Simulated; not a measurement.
# NbRh: a listed cell, distorted in several ways

A set of self-consistent runs on NbRh under moves of single atoms, further strains and shifts, distortions that keep the symmetry, to map its energy surface near the listed cell.

Computed with an electronic-structure code (DFT PBE, scalar-relativistic, plane waves, PAW, unless a step's input says otherwise).

1 further run of the same task is left out (set aside as unsound or not needed).

### Step 1. The structure to begin with

The structure is tetragonal, space group P4/mmm (No. 123). Conventional cell: a = 2.842 Å, b = 2.842 Å, c = 3.809 Å, α = 90.00°, β = 90.00°, γ = 90.00°. Around Nb (site symmetry 4/mmm) lie 8 Rh at 2.77 Å and 4 Nb at 2.84 Å. Rh (site symmetry 4/mmm) has 8 Nb at 2.77 Å and 4 Rh at 2.84 Å as nearest neighbours.

Structure file:

```
Nb Rh
1.0
     2.84200    0.00000    0.00000
     0.00000    2.84200    0.00000
     0.00000    0.00000    3.80900
Nb Rh
1 1
Direct
  0.00000 0.00000 0.00000
  0.50000 0.50000 0.50000
```

The structure comes from the Crystallography Open Database.

### Step 2. A change within the space group

Against the listed cell: strain xx, yy, zz, yz, xz, xy = -2.5, -2.5, -1.0, +0.0, +0.0, +0.0 %.

The input, input.yaml:

```yaml
crystal:
  lattice:
    - [2.77214364, 0.0, 0.0]
    - [0.0, 2.77214364, 0.0]
    - [0.0, 0.0, 3.77250978]
  atoms:
    - { symbol: Nb, position: [0.0, 0.0, 0.0] }
    - { symbol: Rh, position: [0.5, 0.5, 0.5] }
basis:
  ecutwfc: 420
kpoints:
  mp_grid: { grid: [14, 14, 12] }
hamiltonian:
  xc: pbe
scf:
  occupations: { method: gaussian, width: 0.1 }
output:
  forces: true
  stress: true
  eigenvalues: true
```

The run is started by

```sh
$ dft run input.yaml --threads 1 --pin off --max-ram 1331MiB --backend cpu --events-out ev --progress --plain --runs-dir out
```

The program printed:

```text
Warning: RAYON_NUM_THREADS=1 ignored (pool sized by the plan → 1); use --threads N
Engine: dft, x86_64-unknown-linux-gnu
Pseudopotentials: kind: paw
Pseudopotential: Nb, paw, valence charge 13, recommended cutoff 420 eV (normal), Nb.paw
Pseudopotential: Rh, paw, valence charge 17, recommended cutoff 420 eV (normal), Rh.paw
Functional definition: PBE
  parameter kappa = 0.804
  parameter beta = 0.06672455060314922
  exchange = pbe_x(kappa = kappa, mu = beta*pi^2/3)
  correlation = pbe_c(beta = beta)
Crystal: 2 atoms, lattice volume = 28.991 Å³
Basis set: ecut = 420 eV, 561 PW (Γ), exchange–correlation on 40×40×54 points (8 copies of the dense FFT grid, shifted against one another)
Bands: 19, of which v1, the nominal top of the filled ones, is band 15 counted from 1 (14 counted from 0)
Symmetry: 16 space group operations
Space group: P4/mmm (ITA 123), of the structure as read, at distance tolerance 3.1e-5 Å
k-points: 252 of 2352
Non-local potential: Nb, projectors of the file, l = 0: 3, l = 1: 2, l = 2: 2, l = 3: 1
Non-local potential: Rh, projectors of the file, l = 0: 3, l = 1: 2, l = 2: 2, l = 3: 1
PAW form: soft (Blöchl's): semilocal exchange-correlation on the pseudo side does not see the compensation charge
PAW one-centre angular grid: Nb, 590 points (default); XC on 64 Gauss nodes
PAW one-centre angular grid: Rh, 590 points (default); XC on 64 Gauss nodes
Initial density: superposition of atomic densities (neutral atoms: chi_scale 0, normalization atom), corrected by the library's trained network
Initial wavefunctions: pseudopotential atomic-orbital guess
Functional: x = pbe(κ = 0.804, μ = 0.2195149727645171), c = pbe(β = 0.06672455060314922)
SCF iter   1: F=—  HF=-10955.830261 eV  |F-HF|=—  |Δ(HF+E_count)|=         —  Δρ=9.04e-3  dr2=3.51e-2  ethr=1.77e-3  ⟨swp⟩=4.4  Hψ=19340  notcnv=0
preconditioner: auto → none  [metal: Δε(μ)=0.017 eV  Ē_g=5.696 eV  σ=0.100 eV  W_gap=0.09  n_scr=6 (ndim 8)  ℏωp=25.8 eV  f_vac=0.000  D(μ)=1.56/eV (n_scr^D=14)  sad-step TF]
SCF iter   2: F=—  HF=-10955.829612 eV  |F-HF|=—  |Δ(HF+E_count)|=   6.49e-4  Δρ=5.81e-3  dr2=1.78e-2  ethr=1.17e-4  ⟨swp⟩=1.0  Hψ=6804  notcnv=0
SCF iter   3: F=—  HF=-10955.827682 eV  |F-HF|=—  |Δ(HF+E_count)|=   1.93e-3  Δρ=1.03e-3  dr2=3.70e-4  ethr=5.93e-5  ⟨swp⟩=1.3  Hψ=4807  notcnv=0
SCF iter   4: F=—  HF=-10955.827644 eV  |F-HF|=—  |Δ(HF+E_count)|=   3.75e-5  Δρ=2.87e-4  dr2=1.74e-5  ethr=1.23e-6  ⟨swp⟩=2.0  Hψ=6390  notcnv=0
SCF iter   5: F=—  HF=-10955.827644 eV  |F-HF|=—  |Δ(HF+E_count)|=   1.67e-7  Δρ=7.10e-5  dr2=5.26e-7  ethr=5.80e-8  ⟨swp⟩=2.2  Hψ=7012  notcnv=0
SCF iter   6: F=-10955.827644 eV  HF=-10955.827644 eV  |F-HF|=5.17e-10  |Δ(HF+E_count)|=   1.87e-7  Δρ=7.41e-6  dr2=7.92e-9  ethr=3.33e-10  ⟨swp⟩=5.3  Hψ=20735  notcnv=0
SCF 1 converged in 6 iterations: F = -10955.827644 eV  dr2 = 7.92e-9
SCF converged after 6 iterations
Free energy (F): -10955.827644 eV
Harris-Foulkes:  -10955.827644 eV  (|F-HF|=5.17e-10)
Internal energy: -10955.819749 eV  (E = F + TS)
E sigma→0 (E₀):  -10955.823697 eV
Entropy (-TS):   -0.007895 eV (-3.948 meV/atom)
Fermi energy:    22.168594 eV
--- Per-component energies (eV) ---
  E_band       = -106.671852
  E_kinetic    = 975.981628
  E_local      = -2262.455598  (includes V_loc(G=0)·N_el)
  E_nonlocal   = 473.738151
  E_hartree    = 790.646776
  E_xc         = -400.780965
  E_vxc        = -496.022035  (∫ρ·V_xc dr)
  E_paw        = -6660.529979  (= ΣΔE_a)
  E_vpaw       = -379.210364  (= ΣTr[D̂ρ^β])
  E_aug_tail   = 0.000873  (compensation charges beyond the density's cutoff)
  E_ewald      = -3872.420634
  E_smearing   = -0.007895  (= −TS)
  E_closure    = 0.000000  (closes the sum)
  Σ components = -10955.827644   (vs F -10955.827644, Δ=0.00e0)
--- Forces (eV/Å), atoms counted from 1 ---
  atom   1  Nb    -0.00000000     0.00000000     0.00000000
  atom   2  Rh     0.00000000    -0.00000000     0.00000000
  max |Σ_I F_I| component: 1.87e-29 eV/Å
--- Stress (GPa, compression-positive) ---
       24.180820       0.000000       0.000000
        0.000000      24.180820       0.000000
        0.000000       0.000000      24.814529
  P = ⅓ Tr σ = 24.3921 GPa (243.921 kbar)
--- Band table (eV; the first three rows and the last of 252) ---
  k-point 0: bands = ["-56.4190", "-32.5896", "-24.4187", "-24.1507", "-24.1507", "-8.6935", "-8.0400", "-8.0400", "14.8660", "16.2178", "16.7429", "19.7522", "19.7522", "21.0187", "21.5167", "23.3718", "26.6797", "26.6797", "26.7913"]
  k-point 1: bands = ["-56.4189", "-32.5901", "-24.4172", "-24.1505", "-24.1505", "-8.7021", "-8.0407", "-8.0407", "14.9744", "16.2849", "16.7854", "19.7940", "19.7940", "20.9285", "21.5272", "23.2506", "26.4943", "26.4943", "26.5199"]
  k-point 2: bands = ["-56.4188", "-32.5916", "-24.4133", "-24.1502", "-24.1502", "-8.7255", "-8.0427", "-8.0427", "15.2895", "16.4786", "16.9101", "19.9146", "19.9146", "20.6772", "21.5565", "22.8921", "25.8288", "26.0205", "26.0205"]
  k-point 251: bands = ["-56.3664", "-32.2858", "-24.4123", "-24.4123", "-24.3570", "-9.1155", "-9.1155", "-8.5116", "17.7049", "18.2864", "18.7775", "18.7775", "20.0986", "20.0986", "20.7184", "22.8927", "25.0295", "28.8052", "31.4634"]
```

Run time: 5.2 s. Hardware: 1 thread of an x86-64 CPU, shared host; peak memory 0.46 GiB.

### Step 3. A run with other settings

input.yaml: that of step 2 with these lines changed.

```diff
@@ -15,6 +15,7 @@
 scf:
-  occupations: { method: gaussian, width: 0.1 }
+  occupations: { method: fixed }
+  max_iter: 75
 output:
   forces: true
+  eigenvalues: true
   stress: true
-  eigenvalues: true
```

The run is started by

```sh
$ dft run input.yaml --threads 1 --pin off --max-ram 1331MiB --backend cpu --events-out ev --progress --plain --runs-dir out
```

The program printed:

```text
Warning: RAYON_NUM_THREADS=1 ignored (pool sized by the plan → 1); use --threads N
[... 9 set-up lines as earlier in the session ...]
Crystal: 2 atoms, lattice volume = 28.991 Å³
Basis set: ecut = 420 eV, 561 PW (Γ), exchange–correlation on 40×40×54 points (8 copies of the dense FFT grid, shifted against one another)
Bands: 19, of which v1, the nominal top of the filled ones, is band 15 counted from 1 (14 counted from 0)
[... 2 set-up lines as earlier in the session ...]
k-points: 252 of 2352
[... 8 set-up lines as earlier in the session ...]
SCF iter   1: F=—  HF=-10955.126053 eV  |F-HF|=—  |Δ(HF+E_count)|=         —  Δρ=2.35e-2  dr2=1.90e-1  ethr=1.77e-3  ⟨swp⟩=4.1  Hψ=18159  notcnv=0  defer=373
preconditioner: auto → none  [insulator: Δε(μ)=0.000 eV  Ē_g=6.325 eV  n_scr=6 (ndim 8)  ℏωp=25.8 eV  f_vac=0.000  ε∞_Penn≈17.6]
SCF iter   2: F=—  HF=-10955.291120 eV  |F-HF|=—  |Δ(HF+E_count)|=   1.65e-1  Δρ=5.68e-2  dr2=1.69e0  ethr=6.34e-4  ⟨swp⟩=2.1  Hψ=8872  notcnv=0  defer=467  recentre
SCF iter   3: F=—  HF=-10955.107530 eV  |F-HF|=—  |Δ(HF+E_count)|=   1.84e-1  Δρ=1.19e-2  dr2=1.92e-2  ethr=6.34e-4  ⟨swp⟩=2.1  Hψ=7162  notcnv=0  defer=455
SCF iter   4: F=—  HF=-10955.105237 eV  |F-HF|=—  |Δ(HF+E_count)|=   2.29e-3  Δρ=1.87e-3  dr2=4.92e-4  ethr=6.39e-5  ⟨swp⟩=1.8  Hψ=7044  notcnv=0  defer=477
SCF iter   5: F=—  HF=-10955.105136 eV  |F-HF|=—  |Δ(HF+E_count)|=   1.01e-4  Δρ=8.71e-4  dr2=1.09e-4  ethr=1.64e-6  ⟨swp⟩=2.5  Hψ=7540  notcnv=0  defer=485
SCF iter   6: F=—  HF=-10955.105100 eV  |F-HF|=—  |Δ(HF+E_count)|=   3.58e-5  Δρ=1.67e-4  dr2=2.15e-6  ethr=3.64e-7  ⟨swp⟩=2.7  Hψ=8592  notcnv=0  defer=7
SCF iter   7: F=—  HF=-10955.105102 eV  |F-HF|=—  |Δ(HF+E_count)|=   2.53e-6  Δρ=2.90e-5  dr2=9.66e-8  ethr=3.33e-10  ⟨swp⟩=4.4  Hψ=24280  notcnv=0
SCF iter   8: F=-10955.105102 eV  HF=-10955.105102 eV  |F-HF|=2.11e-9  |Δ(HF+E_count)|=   5.71e-9  Δρ=3.88e-6  dr2=3.98e-9  ethr=3.22e-10  ⟨swp⟩=2.3  Hψ=16877  notcnv=0
WARN: a fill by count may have filled part of one level: at k-index 245 the highest filled band, 25.943766 eV, and the lowest empty band, 25.943766 eV, stand 2.842e-14 eV apart, within the solve's uncertainty, 3.162e-4 eV. If they are one level, whatever splits it, however little, can move the result. A smearing (`scf.occupations.method` with a `width`) well over the split that the run's distortions make, where the deck can take one, can fill the level evenly. On an open shell (a free atom, a radical) an even fill, a smearing's or one that the run's symmetry operations hold, can lie tenths of an eV above a state that splits the level, and an energy difference taken against it is then off by as much. To look for that state on an open shell, re-run with `crystal.symmetry.detect: false`, without `crystal.symmetry.time_reversal: true` (on a non-collinear deck from a starting moment too), where the deck allows it, and compare the energies; that run can end on one of several states, or fail to converge. If the gap is true, a tighter SCF threshold (`scf.convergence.dr2_threshold`, or `saddle.dr2_threshold`, `phonons.dr2_threshold` by `fd` or `hamiltonian.hubbard.lr.dr2_threshold` where that key governs the SCF) lowers that uncertainty; where it stays it is the eigensolver's: a larger `scf.n_extra_bands` or, on support functions, `scf.eigensolver.kind: davidson` lowers it. See `scf.occupations.method`, Limitations, in the input reference
SCF 1 converged in 8 iterations: F = -10955.105102 eV  dr2 = 3.98e-9
SCF converged after 8 iterations
Free energy (F): -10955.105102 eV
Harris-Foulkes:  -10955.105102 eV  (|F-HF|=2.11e-9)
Internal energy: -10955.105102 eV  (E = F + TS)
E sigma→0 (E₀):  -10955.105102 eV
Fermi energy:    25.943766 eV
--- Per-component energies (eV) ---
  E_band       = -105.337935
  E_kinetic    = 976.587672
  E_local      = -2263.257311  (includes V_loc(G=0)·N_el)
  E_nonlocal   = 474.127808
  E_hartree    = 791.262188
  E_xc         = -400.753508
  E_vxc        = -495.983870  (∫ρ·V_xc dr)
  E_paw        = -6660.652192  (= ΣΔE_a)
  E_vpaw       = -379.338984  (= ΣTr[D̂ρ^β])
  E_aug_tail   = 0.000874  (compensation charges beyond the density's cutoff)
  E_ewald      = -3872.420634
  E_smearing   = -0.000000  (= −TS)
  E_closure    = 0.000000  (closes the sum)
  Σ components = -10955.105102   (vs F -10955.105102, Δ=0.00e0)
--- Forces (eV/Å), atoms counted from 1 ---
  atom   1  Nb    -0.00000000     0.00000000     0.00000000
  atom   2  Rh     0.00000000     0.00000000     0.00000000
  max |Σ_I F_I| component: 9.45e-29 eV/Å
--- Stress (GPa, compression-positive) ---
       32.635821       0.000000       0.000000
        0.000000      32.635821       0.000000
        0.000000       0.000000      24.483402
  P = ⅓ Tr σ = 29.9183 GPa (299.183 kbar)
--- Band table (eV; the first three rows and the last of 252) ---
  k-point 0: bands = ["-56.3210", "-32.6586", "-24.2670", "-24.0862", "-24.0862", "-8.7559", "-8.1112", "-8.1112", "14.8775", "16.2561", "16.7633", "19.8063", "19.8063", "20.9855", "21.5571", "23.3985", "26.6530", "26.6530", "26.7950"]
  k-point 1: bands = ["-56.3209", "-32.6591", "-24.2656", "-24.0861", "-24.0861", "-8.7645", "-8.1119", "-8.1119", "14.9860", "16.3231", "16.8068", "19.8488", "19.8488", "20.8944", "21.5680", "23.2778", "26.4673", "26.4673", "26.5226"]
  k-point 2: bands = ["-56.3208", "-32.6606", "-24.2617", "-24.0858", "-24.0858", "-8.7878", "-8.1138", "-8.1138", "15.3017", "16.5162", "16.9341", "19.9718", "19.9718", "20.6402", "21.5981", "22.9213", "25.8284", "25.9919", "25.9919"]
  k-point 251: bands = ["-56.2682", "-32.3547", "-24.3479", "-24.3479", "-24.2046", "-9.1869", "-9.1869", "-8.5744", "17.7476", "18.2407", "18.8391", "18.8391", "20.0690", "20.0690", "20.8289", "22.9579", "24.9901", "28.7262", "31.5153"]
```

Wall time 7.6 s (1 thread of an x86-64 CPU, shared host); peak memory 0.45 GiB.

### Step 4. Can this result be trusted?

This run ends as converged, with warnings (band overlap at count, metallic iterate, unresolved pair at count). Its log warns: «a fill by count may have filled part of one level: at k-index 245 the highest filled band, 25.943766 eV, and the lowest empty band, 25.943766 eV ...»

Look at the input: scf.occupations.method is fixed; scf.occupations.width is missing. The risk: fixed occupations where they can't hold. The run converged, but that does not make its result sound.

To undo it: set scf.occupations.method to gaussian and scf.occupations.width to 0.1.

```csv
run,ending,energy change,pressure (GPa),gap (eV),force (eV/Å),cycles,time
step 2,converged,0,24.4,0.00,0.00,6,5.2 s
altered,converged,+359.3 meV/atom (σ→0),29.9,0.00,0.00,8,7.6 s
```

Changing the smearing moves the energy by +359.3 meV/atom (σ→0 values), and the pressure goes from 24.4 to 29.9 GPa. Cost: 8 SCF cycles against 6, 7.6 s against 5.2 s.

### Step 5. One atom moved

What differs from the listed cell: atom 1 (Nb) moved by 0.04 Å.

The input, input.yaml:

```yaml
crystal:
  lattice:
    - [2.842, 0.0, 0.0]
    - [0.0, 2.842, 0.0]
    - [0.0, 0.0, 3.809]
  atoms:
    - { symbol: Nb, position: [0.0, 0.0, 0.0118141244] }
    - { symbol: Rh, position: [0.5, 0.5, 0.5] }
basis:
  ecutwfc: 420
kpoints:
  mp_grid: { grid: [14, 14, 10] }
hamiltonian:
  xc: pbe
scf:
  occupations: { method: gaussian, width: 0.1 }
output:
  forces: true
  stress: true
  eigenvalues: true
```

The run is started by

```sh
$ dft run input.yaml --threads 1 --pin off --max-ram 1331MiB --backend cpu --events-out ev --progress --plain --runs-dir out
```

The program printed:

```text
Warning: RAYON_NUM_THREADS=1 ignored (pool sized by the plan → 1); use --threads N
[... 9 set-up lines as earlier in the session ...]
Crystal: 2 atoms, lattice volume = 30.765 Å³
Basis set: ecut = 420 eV, 617 PW (Γ), exchange–correlation on 40×40×54 points (8 copies of the dense FFT grid, shifted against one another)
Bands: 19, of which v1, the nominal top of the filled ones, is band 15 counted from 1 (14 counted from 0)
Symmetry: 8 space group operations
Space group: P4mm (ITA 99), of the structure as read, at distance tolerance 3.1e-5 Å
k-points: 216 of 1960 (time reversal used)
[... 8 set-up lines as earlier in the session ...]
SCF iter   1: F=—  HF=-10955.994484 eV  |F-HF|=—  |Δ(HF+E_count)|=         —  Δρ=1.01e-2  dr2=4.76e-2  ethr=1.77e-3  ⟨swp⟩=4.4  Hψ=16486  notcnv=0
preconditioner: auto → none  [metal: Δε(μ)=0.006 eV  Ē_g=5.313 eV  σ=0.100 eV  W_gap=0.03  n_scr=6 (ndim 8)  ℏωp=25.0 eV  f_vac=0.000  D(μ)=1.72/eV (n_scr^D=18)  sad-step TF]
SCF iter   2: F=—  HF=-10955.993222 eV  |F-HF|=—  |Δ(HF+E_count)|=   1.26e-3  Δρ=6.52e-3  dr2=2.42e-2  ethr=1.59e-4  ⟨swp⟩=1.0  Hψ=5832  notcnv=0
SCF iter   3: F=—  HF=-10955.990655 eV  |F-HF|=—  |Δ(HF+E_count)|=   2.57e-3  Δρ=1.22e-3  dr2=5.57e-4  ethr=8.06e-5  ⟨swp⟩=1.2  Hψ=4111  notcnv=0
SCF iter   4: F=—  HF=-10955.990592 eV  |F-HF|=—  |Δ(HF+E_count)|=   6.32e-5  Δρ=3.39e-4  dr2=2.68e-5  ethr=1.86e-6  ⟨swp⟩=2.0  Hψ=5445  notcnv=0
SCF iter   5: F=—  HF=-10955.990597 eV  |F-HF|=—  |Δ(HF+E_count)|=   4.76e-6  Δρ=1.12e-4  dr2=4.04e-6  ethr=8.95e-8  ⟨swp⟩=2.4  Hψ=6370  notcnv=0
SCF iter   6: F=—  HF=-10955.990596 eV  |F-HF|=—  |Δ(HF+E_count)|=   8.04e-7  Δρ=3.05e-5  dr2=2.45e-7  ethr=1.35e-8  ⟨swp⟩=2.0  Hψ=5630  notcnv=0
SCF iter   7: F=-10955.990596 eV  HF=-10955.990596 eV  |F-HF|=2.25e-9  |Δ(HF+E_count)|=   5.44e-9  Δρ=6.81e-6  dr2=3.65e-9  ethr=3.33e-10  ⟨swp⟩=4.6  Hψ=13780  notcnv=0
SCF 1 converged in 7 iterations: F = -10955.990596 eV  dr2 = 3.65e-9
SCF converged after 7 iterations
Free energy (F): -10955.990596 eV
Harris-Foulkes:  -10955.990596 eV  (|F-HF|=2.25e-9)
Internal energy: -10955.981989 eV  (E = F + TS)
E sigma→0 (E₀):  -10955.986293 eV
Entropy (-TS):   -0.008607 eV (-4.304 meV/atom)
Fermi energy:    20.671031 eV
--- Per-component energies (eV) ---
  E_band       = -148.794177
  E_kinetic    = 970.823296
  E_local      = -2369.199535  (includes V_loc(G=0)·N_el)
  E_nonlocal   = 473.201639
  E_hartree    = 824.316669
  E_xc         = -399.023278
  E_vxc        = -493.633843  (∫ρ·V_xc dr)
  E_paw        = -6660.120569  (= ΣΔE_a)
  E_vpaw       = -378.621173  (= ΣTr[D̂ρ^β])
  E_aug_tail   = 0.000871  (compensation charges beyond the density's cutoff)
  E_ewald      = -3795.981083
  E_smearing   = -0.008607  (= −TS)
  E_closure    = -0.000000  (closes the sum)
  Σ components = -10955.990596   (vs F -10955.990596, Δ=0.00e0)
--- Forces (eV/Å), atoms counted from 1 ---
  atom   1  Nb     0.00000000     0.00000000    -0.42662387
  atom   2  Rh    -0.00000000     0.00000000     0.42665316
  max |Σ_I F_I| component: 2.93e-5 eV/Å
--- Stress (GPa, compression-positive) ---
        7.287750       0.000000      -0.000000
        0.000000       7.287750       0.000000
       -0.000000       0.000000       8.816536
  P = ⅓ Tr σ = 7.7973 GPa (77.973 kbar)
--- Band table (eV; the first three rows and the last of 216) ---
  k-point 0: bands = ["-57.8054", "-34.1837", "-25.7722", "-25.5645", "-25.5645", "-10.2705", "-9.7320", "-9.7320", "13.6003", "15.1617", "15.6505", "18.3992", "18.3992", "19.7378", "19.9623", "21.8528", "24.8185", "24.8185", "25.0703"]
  k-point 1: bands = ["-57.8054", "-34.1841", "-25.7710", "-25.5644", "-25.5644", "-10.2803", "-9.7327", "-9.7327", "13.7486", "15.2501", "15.7098", "18.4528", "18.4528", "19.6160", "19.9775", "21.6945", "24.5762", "24.5762", "24.8121"]
  k-point 2: bands = ["-57.8053", "-34.1853", "-25.7679", "-25.5640", "-25.5640", "-10.3057", "-9.7345", "-9.7345", "14.1755", "15.4969", "15.8813", "18.6046", "18.6046", "19.2862", "20.0181", "21.2196", "23.9213", "23.9923", "23.9923"]
  k-point 215: bands = ["-57.7679", "-33.9555", "-25.7653", "-25.7653", "-25.7278", "-10.5946", "-10.5946", "-10.1316", "16.5629", "17.1563", "17.4825", "17.4825", "18.7536", "18.7536", "19.3713", "21.2231", "23.4184", "26.6808", "29.3333"]
```

Wall time 7.3 s (1 thread of an x86-64 CPU, shared host); peak memory 0.47 GiB.

Sizes of the forces (eV/Å): Nb1 0.43, Rh2 0.43.

(Part 1 of 2 ends here.)
